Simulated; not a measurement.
# Ba2NiWO6 (Fm-3m): further runs on one cell, part 2 of 2

Aim: for Ba2NiWO6 (Fm-3m) in the cell below, make these runs: band edges over the zone; levels beside the band edges.

DFT PBE+U (U_eff = 6.2 eV on Ni 3d), scalar-relativistic, plane waves, PAW.

### Step 3. Levels beside the edges

File input.yaml:

```yaml
crystal:
  lattice:
    - [-4.0810156123, -4.0810156123, 8.1620312246]
    - [-8.1620312246, -4.0810156123, 4.0810156123]
    - [-4.0810156123, -8.1620312246, 4.0810156123]
  atoms:
    - { symbol: Ba, position: [0.625, -0.375, -0.375] }
    - { symbol: Ba, position: [1.875, -1.125, -1.125] }
    - { symbol: Ni, position: [1.25, -0.75, -0.75], spin: 1.92 }
    - { symbol: W, position: [0.0, 0.0, 0.0] }
    - { symbol: O, position: [1.1189155218, -0.3567465655, -0.8810844782] }
    - { symbol: O, position: [1.1189155218, -0.8810844782, -0.3567465655] }
    - { symbol: O, position: [1.3810844782, -1.1432534345, -0.6189155218] }
    - { symbol: O, position: [1.3810844782, -0.6189155218, -1.1432534345] }
    - { symbol: O, position: [0.8567465655, -0.6189155218, -0.6189155218] }
    - { symbol: O, position: [1.6432534345, -0.8810844782, -0.8810844782] }
    - { symbol: Ba, position: [1.125, 0.125, 0.125] }
    - { symbol: Ba, position: [2.375, -0.625, -0.625] }
    - { symbol: Ni, position: [1.75, -0.25, -0.25], spin: -1.92 }
    - { symbol: W, position: [0.5, 0.5, 0.5] }
    - { symbol: O, position: [1.6189155218, 0.1432534345, -0.3810844782] }
    - { symbol: O, position: [1.6189155218, -0.3810844782, 0.1432534345] }
    - { symbol: O, position: [1.8810844782, -0.6432534345, -0.1189155218] }
    - { symbol: O, position: [1.8810844782, -0.1189155218, -0.6432534345] }
    - { symbol: O, position: [1.3567465655, -0.1189155218, -0.1189155218] }
    - { symbol: O, position: [2.1432534345, -0.3810844782, -0.3810844782] }
basis:
  ecutwfc: 420
  ecutrho_ratio: 4
kpoints:
  mp_grid: { grid: [4, 4, 4] }
hamiltonian:
  xc: pbe
  hubbard: { sites: [{ species: Ni, l: d, u_eff: 6.2 }] }
scf:
  occupations: { method: gaussian, width: 0.05 }
  lower_state_search: "off"
output:
  forces: true
  stress: true
  eigenvalues: true
  populations: true
  hubbard: { sites: [{ species: Ni, l: d }] }
  eigenstates:
    kpoints:
      - [0.0, 0.0, 0.0]
      - [-0.012990276, -0.025980552, -0.012990276]
      - [0.012990276, 0.025980552, 0.012990276]
      - [-0.012990276, -0.012990276, -0.025980552]
      - [0.012990276, 0.012990276, 0.025980552]
      - [0.025980552, 0.012990276, 0.012990276]
      - [-0.025980552, -0.012990276, -0.012990276]
      - [-0.018371025, -0.027556537, -0.027556537]
      - [0.018371025, 0.027556537, 0.027556537]
      - [0.009185512, -0.009185512, 0.0]
      - [-0.009185512, 0.009185512, 0.0]
      - [0.009185512, 0.0, -0.009185512]
      - [-0.009185512, 0.0, 0.009185512]
      - [0.0, -0.014999879, -0.014999879]
      - [0.0, 0.014999879, 0.014999879]
      - [0.0, 0.5, 0.5]
      - [-0.012990276, 0.474019448, 0.487009724]
      - [0.012990276, 0.525980552, 0.512990276]
      - [-0.012990276, 0.487009724, 0.474019448]
      - [0.012990276, 0.512990276, 0.525980552]
      - [0.025980552, 0.512990276, 0.512990276]
      - [-0.025980552, 0.487009724, 0.487009724]
      - [-0.018371025, 0.472443463, 0.472443463]
      - [0.018371025, 0.527556537, 0.527556537]
      - [0.009185512, 0.490814488, 0.5]
      - [-0.009185512, 0.509185512, 0.5]
      - [0.009185512, 0.5, 0.490814488]
      - [-0.009185512, 0.5, 0.509185512]
      - [0.0, 0.485000121, 0.485000121]
      - [0.0, 0.514999879, 0.514999879]
    e_range: [-4.616633, 4.616633]
magnetization:
  spin_polarized: true
checkpoint:
  read: start.run
  write: ck
  compress: false
  write_wavefunctions: false
  write_every: 100000
```

The run starts from a saved state of the same cell, the folder start.run.

The run is started by

```sh
dft run input.yaml --threads 8 --pin off --max-ram 22528MiB --backend cpu --events-out ev --progress --plain --runs-dir out
```

Log:

```text
Warning: RAYON_NUM_THREADS=8 ignored (pool sized by the plan → 8); use --threads N
basis.fft_grid_basis auto: the FFT boxes are laid along the combinations [[1, 0, -1], [0, 1, -1], [0, 0, 1]] of the cell's own vectors, 5.771, 5.771 and 9.996 Å long. The dense box has 40×40×72 points. Along the cell's own vectors, as sized, it would have 72×72×72, 3.24 times as many. Of the 12 symmetry operations that the crystal satisfies within crystal.symmetry.tolerance (time reversal apart; of a slab, those that keep its plane) the dense box along the cell's own vectors carries 12, and the one as laid loses 8 of those. basis.fft_grid_basis: typed keeps the cell's own vectors: state it where this run's energies or levels are differenced outside the engine with another run's, or held beside a run that keeps those vectors.
Ba: projections on atomic orbitals take those of the free atom [Kr 4d10] 5s2 5p6 6s2, of charge +0.00 (hamiltonian.pseudopotentials.projection_atoms); the dataset's partial waves leave at most 9.7e-6 of an orbital's norm unspanned inside its sphere
Ni: projections on atomic orbitals take those of the free atom [Ne] 3s2 3p6 3d8 4s2, of charge +0.00 (hamiltonian.pseudopotentials.projection_atoms); the dataset's partial waves leave at most 1.6e-6 of an orbital's norm unspanned inside its sphere
W: projections on atomic orbitals take those of the free atom [Kr 4d10 4f14] 5s2 5p6 5d4 6s2, of charge +0.00 (hamiltonian.pseudopotentials.projection_atoms); the dataset's partial waves leave at most 6.5e-5 of an orbital's norm unspanned inside its sphere
O: projections on atomic orbitals take those of the free atom [He] 2s2 2p4, of charge +0.00 (hamiltonian.pseudopotentials.projection_atoms); the dataset's partial waves leave at most 1.9e-8 of an orbital's norm unspanned inside its sphere
Engine: dft, x86_64-unknown-linux-gnu
Pseudopotentials: kind: paw
Pseudopotential: Ba, paw, valence charge 10, recommended cutoff 420 eV (normal), Ba.paw
Pseudopotential: Ni, paw, valence charge 18, recommended cutoff 420 eV (normal), Ni.paw
Pseudopotential: W, paw, valence charge 14, recommended cutoff 420 eV (normal), W.paw
Pseudopotential: O, paw, valence charge 6, recommended cutoff 420 eV (normal), O.paw
Functional definition: PBE
  parameter kappa = 0.804
  parameter beta = 0.06672455060314922
  exchange = pbe_x(kappa = kappa, mu = beta*pi^2/3)
  correlation = pbe_c(beta = beta)
Crystal: 20 atoms, lattice volume = 271.872 Å³
Basis set: ecut = 420 eV, 5323 PW (Γ), FFT grids on a1−a3, a2−a3, a3, exchange–correlation on 80×80×144 points (8 copies of the dense FFT grid, shifted against one another)
Bands: 110, of which v1, the nominal top of the filled ones, is band 88 counted from 1 (87 counted from 0)
Symmetry: 12 space group operations
Space group: R-3m (ITA 166), of the structure as read, at distance tolerance 6.5e-5 Å
Magnetic group: BNS 166.102 (UNI 1332), of the structure as read, at distance tolerance 6.5e-5 Å
k-points: 13 of 64
Non-local potential: Ba, projectors of the file, l = 0: 3, l = 1: 2, l = 2: 2, l = 3: 2
Non-local potential: Ni, projectors of the file, l = 0: 3, l = 1: 2, l = 2: 3, l = 3: 1
Non-local potential: W, projectors of the file, l = 0: 3, l = 1: 2, l = 2: 2, l = 3: 1
Non-local potential: O, projectors of the file, l = 0: 2, l = 1: 2, l = 2: 1
PAW form: soft (Blöchl's): semilocal exchange-correlation on the pseudo side does not see the compensation charge
PAW one-centre angular grid: Ba, 194 points (default); XC on 64 Gauss nodes
PAW one-centre angular grid: Ni, 590 points (default); XC on 64 Gauss nodes
PAW one-centre angular grid: W, 590 points (default); XC on 64 Gauss nodes
PAW one-centre angular grid: O, 110 points (default); XC on 64 Gauss nodes
Initial density: read from a saved state, or passed on in memory by an earlier SCF of this step, an earlier step, the calling program or the single point that the run made first
Starting moments: Σ|m| = 3.84 μB on 2 of 20 sites; this step starts from the density that it was given
Initial wavefunctions: pseudopotential atomic-orbital guess
Functional: x = pbe(κ = 0.804, μ = 0.2195149727645171), c = pbe(β = 0.06672455060314922)
the translation (0.5, 0.5, 0.5) carries every atom to within crystal.symmetry.tolerance of an atom of its element with the starting moment reversed, but both spin channels are solved: the run starts from a saved state that isn't shown to keep it, or this solve from the single point that its walk made first
iter 1 solved again at ethr=8.81e-8 eV; its pass at ethr=3.10e-3 eV (dr2=1.55e-4 eV) is discarded
SCF iter   1: F=—  HF=-63070.784493 eV  |F-HF|=—  |Δ(HF+E_count)|=         —  Δρ=9.43e-8 (↑9.43e-8 ↓8.48e-8)  dr2=4.45e-11  dr2_m=5.93e-12  M=0.000 μB ∫|m|=4.009 μB  β_m=0.30  ethr=8.81e-8  ⟨swp⟩=5.7  Hψ=24338  notcnv=0  defer=1
eigensolver tolerance schedule: the retry pair's looser diagonalisation over-reported the residual by 3483662.02 of it (diagonalisation noise at an unbounded share of the residual, at the tolerance the schedule requests for it); recorded, not acted on — ethr = c·dr2/N_el stays at c = 1.0e-1
preconditioner: auto → Resta (q_TF=auto, 2.538 Å⁻¹)  ε∞=5.1  [insulator: Δε(μ)=3.117 eV  Ē_g=13.391 eV  σ=0.050 eV  W_gap=1.00  n_scr=66 (ndim 8)  ℏωp=27.0 eV  f_vac=0.001  D(μ)=0.00/eV (n_scr^D=0)  ε∞_Penn≈5.1]
spin=Collinear: Resta preconditioning applied to the charge; magnetization (m = ρ↑ − ρ↓) channel mixes plain (no charge-response kernel on spin).
SCF iter   2: F=—  HF=-63070.784793 eV  |F-HF|=—  |Δ(HF+E_count)|=   3.00e-4  Δρ=6.19e-8 (↑6.12e-8 ↓6.19e-8)  dr2=1.44e-11  dr2_m=1.62e-12  M=0.000 μB ∫|m|=4.009 μB  β_m=0.28  ethr=1.00e-12  ⟨swp⟩=11.5  Hψ=13321  notcnv=0
SCF iter   3: F=-63070.784793 eV  HF=-63070.784793 eV  |F-HF|=0.00e0  |Δ(HF+E_count)|=    0.00e0  Δρ=4.44e-8 (↑4.39e-8 ↓4.44e-8)  dr2=5.78e-12  dr2_m=1.28e-12  M=0.000 μB ∫|m|=4.009 μB  ethr=1.00e-12  ⟨swp⟩=1.7  Hψ=5898  notcnv=0
SCF 1 converged in 3 iterations: F = -63070.784793 eV  dr2 = 5.78e-12
NSCF: frozen V_eff on 30 k-points
SCF converged after 3 iterations
Magnetization: 0.0000 μB (88.0000 up, 88.0000 down)
Absolute magnetization: 4.0104 μB (∫|ρ↑−ρ↓|, with the PAW one-centre terms)
Spin contamination: 1.9971 ħ² per cell (⟨S²⟩ above its minimum at these occupations)
Per-site moments (μB) at R_I (Å): [(-0.0003209748088754733, 1.1910618280459029), (-0.0003209748088753129, 1.1910618280459029), (1.7448576368405855, 0.8826803730695747), (-4.394199699289635e-9, 0.8007385670041754), (0.022936661429408044, 0.8007385670041754), (0.022936661429407992, 0.8007385670041754), (0.022936661429407937, 0.8007385670041754), (0.02293666142940802, 0.8007385670041754), (0.02293666142940812, 0.8007385670041754), (0.02293666142940802, 0.8007385670041754), (0.0003209764377890529, 1.1910618280459029), (0.0003209764377893407, 1.1910618280459029), (-1.7448576310083053, 0.8826803730695743), (-4.394199130380372e-9, 0.8007385670041754), (-0.022936666753980855, 0.8007385670041757), (-0.022936666753980775, 0.8007385670041757), (-0.02293666675398092, 0.8007385670041754), (-0.022936666753980983, 0.8007385670041754), (-0.0229366667539809, 0.8007385670041754), (-0.022936666753980886, 0.8007385670041754)]
Free energy (F): -63070.784793 eV
Harris-Foulkes:  -63070.784793 eV  (|F-HF|=0.00e0)
Internal energy: -63070.784793 eV  (E = F + TS)
E sigma→0 (E₀):  -63070.784793 eV
Fermi energy:    11.673232 eV
--- Per-component energies (eV) ---
  E_band       = -1213.878654
  E_kinetic    = 4221.450825
  E_local      = -16776.521674  (includes V_loc(G=0)·N_el)
  E_nonlocal   = 2078.391247
  E_hartree    = 6772.555205
  E_xc         = -2261.865021
  E_vxc        = -2369.044169  (∫ρ·V_xc dr)
  E_hubbard    = 1.473700  (on-site DFT+U / exact-exchange correction)
  E_vhub       = -47.950125  (the Hubbard potential's part of the band-sum identity)
  E_paw        = -43181.618322  (= ΣΔE_a)
  E_vpaw       = -1865.344699  (= ΣTr[D̂ρ^β])
  E_aug_tail   = 0.029649  (compensation charges beyond the density's cutoff)
  E_ewald      = -13924.680402
  E_smearing   = -0.000000  (= −TS)
  E_closure    = -0.000000  (closes the sum)
  Σ components = -63070.784793   (vs F -63070.784793, Δ=0.00e0)
--- Forces (eV/Å), atoms counted from 1 ---
  atom   1  Ba     0.00001295     0.00001295    -0.00001295
  atom   2  Ba    -0.00001295    -0.00001295     0.00001295
  atom   3  Ni    -0.00000000    -0.00000000    -0.00000000
  atom   4  W     -0.00000013    -0.00000013     0.00000013
  atom   5  O      0.00536141     0.00040486    -0.00040486
  atom   6  O      0.00040486     0.00536141    -0.00040486
  atom   7  O     -0.00536141    -0.00040486     0.00040486
  atom   8  O     -0.00040486    -0.00536141     0.00040486
  atom   9  O     -0.00040486    -0.00040486     0.00536141
  atom  10  O      0.00040486     0.00040486    -0.00536141
  atom  11  Ba     0.00001281     0.00001281    -0.00001281
  atom  12  Ba    -0.00001281    -0.00001281     0.00001281
  atom  13  Ni     0.00000000     0.00000000     0.00000000
  atom  14  W      0.00000013     0.00000013    -0.00000013
  atom  15  O      0.00536136     0.00040485    -0.00040485
  atom  16  O      0.00040485     0.00536136    -0.00040485
  atom  17  O     -0.00536136    -0.00040485     0.00040485
  atom  18  O     -0.00040485    -0.00536136     0.00040485
  atom  19  O     -0.00040485    -0.00040485     0.00536136
  atom  20  O      0.00040485     0.00040485    -0.00536136
  max |Σ_I F_I| component: 4.34e-18 eV/Å
--- Stress (GPa, compression-positive) ---
       -0.023278      -0.001226       0.001226
       -0.001226      -0.023278       0.001226
        0.001226       0.001226      -0.023278
  P = ⅓ Tr σ = -0.0233 GPa (-0.233 kbar)
--- Band table (eV; the first three rows and the last of 26) ---
  k-point 0 ↑: bands = ["-94.0374", "-91.7677", "-64.1846", "-64.1846", "-54.3937", "-54.3935", "-54.3935", "-52.1770", "-52.1769", "-52.1769", "-28.4143", "-28.4141", "-28.4141", "-28.4141", "-28.4141", "-28.4140", "-14.7247", "-14.6123", "-14.6087", "-14.5228", "-7.0329", "-7.0180", "-6.4296", "-6.4296", "-6.3475", "-6.3475", "-6.2532", "-5.8317", "-5.8314", "-5.8314", "-5.7847", "-5.7847", "-0.5150", "-0.5150", "-0.5150", "-0.0860", "-0.0860", "-0.0003", "-0.0003", "0.1126", "0.1126", "0.1126", "0.4058", "0.4277", "3.7192", "3.7192", "4.7002", "5.1030", "5.1825", "5.1825", "5.6324", "5.7502", "5.7502", "5.9454", "6.0824", "6.0824", "6.4175", "6.5536", "6.5893", "6.5893", "6.7264", "6.7264", "7.2672", "7.2708", "7.2708", "7.6391", "7.6391", "7.6392", "8.4867", "8.5806", "8.5806", "8.9247", "8.9247", "9.0310", "9.0312", "9.0312", "9.3589", "9.5539", "9.5539", "9.7077", "9.7077", "9.7333", "9.7779", "9.7783", "9.7783", "10.1149", "10.1149", "10.1149", "13.5555", "13.5590", "13.5590", "13.5590", "13.6432", "13.6432", "13.9322", "13.9322", "15.2296", "15.2296", "16.1093", "16.6319", "16.6319", "16.6320", "17.3398", "17.3398", "17.3667", "17.3667", "17.4789", "17.9246", "18.1557", "18.1557"]
  k-point 1 ↑: bands = ["-94.0374", "-91.7677", "-64.1846", "-64.1846", "-54.3937", "-54.3935", "-54.3935", "-52.1770", "-52.1769", "-52.1769", "-28.4142", "-28.4142", "-28.4141", "-28.4141", "-28.4140", "-28.4140", "-14.6913", "-14.6132", "-14.6019", "-14.5435", "-7.0500", "-7.0406", "-6.6269", "-6.4293", "-6.4190", "-6.3550", "-6.0265", "-5.9588", "-5.8694", "-5.8556", "-5.8083", "-5.7987", "-0.3485", "-0.3286", "-0.1725", "-0.0168", "0.0559", "0.1058", "0.1242", "0.1386", "0.1843", "0.2465", "0.3402", "0.3555", "3.6957", "3.7176", "5.0121", "5.0916", "5.1035", "5.1653", "5.2190", "5.7876", "5.8100", "5.8952", "5.9508", "6.0723", "6.1003", "6.4486", "6.4838", "6.6245", "6.6710", "6.9171", "6.9994", "7.0210", "7.3408", "7.4778", "7.6945", "7.9130", "8.4092", "8.4356", "8.6593", "8.8054", "8.8128", "8.8578", "9.0346", "9.0495", "9.1104", "9.1235", "9.3006", "9.4670", "9.6233", "9.6430", "9.6741", "9.6919", "9.7875", "9.8940", "9.9177", "10.0499", "13.4829", "13.5087", "13.6927", "13.6968", "13.7753", "13.8616", "13.9177", "13.9311", "15.8759", "15.9374", "16.6616", "16.7280", "16.9604", "17.3107", "17.3470", "17.3525", "17.5869", "17.8720", "17.9751", "18.1044", "18.2613", "18.4988"]
  k-point 2 ↑: bands = ["-94.0374", "-91.7677", "-64.1847", "-64.1846", "-54.3937", "-54.3935", "-54.3935", "-52.1770", "-52.1769", "-52.1769", "-28.4143", "-28.4143", "-28.4142", "-28.4141", "-28.4141", "-28.4141", "-14.6299", "-14.6297", "-14.5858", "-14.5856", "-7.0834", "-7.0584", "-6.6243", "-6.6003", "-6.3925", "-6.3782", "-6.0312", "-6.0135", "-5.9031", "-5.8357", "-5.8355", "-5.7862", "-0.0180", "-0.0163", "0.0235", "0.0249", "0.1142", "0.1167", "0.1775", "0.1815", "0.3206", "0.3208", "0.3675", "0.3689", "3.7155", "3.7171", "4.9261", "5.0055", "5.0106", "5.1253", "5.1453", "5.6089", "5.8441", "5.9917", "6.0473", "6.0612", "6.1427", "6.3507", "6.5117", "6.5472", "6.6477", "6.6669", "6.6796", "6.8334", "7.2676", "7.3156", "7.7015", "8.0532", "8.2688", "8.4682", "8.5731", "8.6358", "8.6759", "8.7027", "8.9324", "8.9661", "9.1018", "9.1826", "9.1902", "9.2593", "9.4990", "9.5040", "9.5567", "9.6031", "9.6528", "9.7611", "9.9077", "9.9203", "13.4158", "13.4229", "13.8508", "13.8659", "13.8704", "13.9100", "13.9416", "14.0344", "16.3285", "16.4735", "17.0619", "17.0649", "17.4449", "17.4455", "17.7664", "17.7833", "18.1520", "18.1671", "18.4181", "18.4415", "18.4496", "18.4510"]
  k-point 12 ↓: bands = ["-94.0374", "-91.7677", "-64.1846", "-64.1846", "-54.3937", "-54.3935", "-54.3935", "-52.1770", "-52.1769", "-52.1769", "-28.4141", "-28.4141", "-28.4141", "-28.4141", "-28.4140", "-28.4140", "-14.6877", "-14.6877", "-14.5468", "-14.5467", "-7.0379", "-7.0293", "-6.4029", "-6.4029", "-6.3766", "-6.3766", "-6.0433", "-6.0382", "-5.8347", "-5.8347", "-5.7792", "-5.7792", "-0.3511", "-0.3511", "-0.3479", "-0.3479", "-0.1079", "-0.1064", "0.1021", "0.1021", "0.1035", "0.1035", "0.2966", "0.2973", "3.7120", "3.7120", "5.0586", "5.1447", "5.1543", "5.1835", "5.1835", "5.8661", "5.8661", "5.9156", "6.0768", "6.0768", "6.4022", "6.4022", "6.6828", "6.7726", "6.9632", "6.9632", "7.0338", "7.0338", "7.2332", "7.3142", "7.8368", "7.8368", "8.4834", "8.4834", "8.9064", "8.9064", "8.9573", "8.9573", "9.0763", "9.1063", "9.1500", "9.1598", "9.5768", "9.5768", "9.7515", "9.7515", "9.8559", "9.8559", "9.9586", "9.9696", "9.9957", "9.9957", "13.5540", "13.5676", "13.6207", "13.6207", "13.6288", "13.6288", "13.9021", "13.9021", "15.9698", "15.9698", "15.9716", "15.9716", "16.8794", "17.0019", "17.1468", "17.1468", "17.1502", "17.1502", "17.2131", "17.2161", "18.7183", "18.7183"]
Occupation matrices written to <dir>
--- Löwdin populations: 20 sites ---
  site symbol       q [e]    m [muB]
     0     Ba      8.2509    -0.0002
     1     Ba      8.2509    -0.0002
     2     Ni     16.7246     1.7480
     3      W     12.3297    -0.0000
     4      O      6.9386     0.0303
     5      O      6.9386     0.0303
     6      O      6.9386     0.0303
     7      O      6.9386     0.0303
     8      O      6.9386     0.0303
     9      O      6.9386     0.0303
    10     Ba      8.2509     0.0002
    11     Ba      8.2509     0.0002
    12     Ni     16.7246    -1.7480
    13      W     12.3297    -0.0000
    14      O      6.9386    -0.0303
    15      O      6.9386    -0.0303
    16      O      6.9386    -0.0303
    17      O      6.9386    -0.0303
    18      O      6.9386    -0.0303
    19      O      6.9386    -0.0303
  spilling = 0.009228 (of n_electrons = 176.000000)
--- Occupation matrices: 2 shells (run DFT+U table (all-electron-ortho-atomic); ε = 1.63e-4) ---
  Ni2 d_3D: site group Oh (m-3m); on the run's cell D3d (-3m)
  Ni2 d_3D up     Tr n = 4.9849  λ = 0.996 0.996 0.998 0.998 0.998  [2× z2 0.50 (Eg 1.00) Eg(1.00)/Eg(1.00) | 3× xz 0.33 (T2g 1.00) T2g(1.00)/Eg(0.67)]
  Ni2 d_3D dn     Tr n = 3.2244  λ = 0.119 0.119 0.996 0.996 0.996  [2× z2 0.50 (Eg 1.00) Eg(1.00)/Eg(1.00) | 3× xz 0.33 (T2g 1.00) T2g(1.00)/Eg(0.67)]
  Ni12 d_3D: site group Oh (m-3m); on the run's cell D3d (-3m)
  Ni12 d_3D up     Tr n = 3.2244  λ = 0.119 0.119 0.996 0.996 0.996  [2× z2 0.50 (Eg 1.00) Eg(1.00)/Eg(1.00) | 3× xz 0.33 (T2g 1.00) T2g(1.00)/Eg(0.67)]
  Ni12 d_3D dn     Tr n = 4.9849  λ = 0.996 0.996 0.998 0.998 0.998  [2× z2 0.50 (Eg 1.00) Eg(1.00)/Eg(1.00) | 3× xz 0.33 (T2g 1.00) T2g(1.00)/Eg(0.67)]
  Tr n, λ and their labels are of the run-group-symmetrised matrices; stabiliser: 24 of 48 elements of G0×{1,Θ} (closed), max defect 3.6e-8 at τ = 3.5e-5
```

Run time: 29 s. Hardware: 8 threads of Intel Xeon at 2.70GHz, shared host; peak memory 2.7 GiB.

In short: volume 13.594 Å³/atom, pressure -0.02 GPa, mesh gap 3.12 eV, moments in the atoms' spheres Ni 1.74, -1.74 μB.

### Step 4. Outcome

This closing draws on all 2 parts.

| quantity | value |
| --- | --- |
| electron masses along seven directions | 1.38 to 2.95 mₑ |
| hole masses along seven directions | 1.17 to over 10 mₑ |

In words: Open d and f shells can converge to several self-consistent states; these numbers belong to the ones reached here. Spin–orbit coupling is left out, though the cell holds W; in elements this heavy it can shift levels and gaps by tenths of an eV.
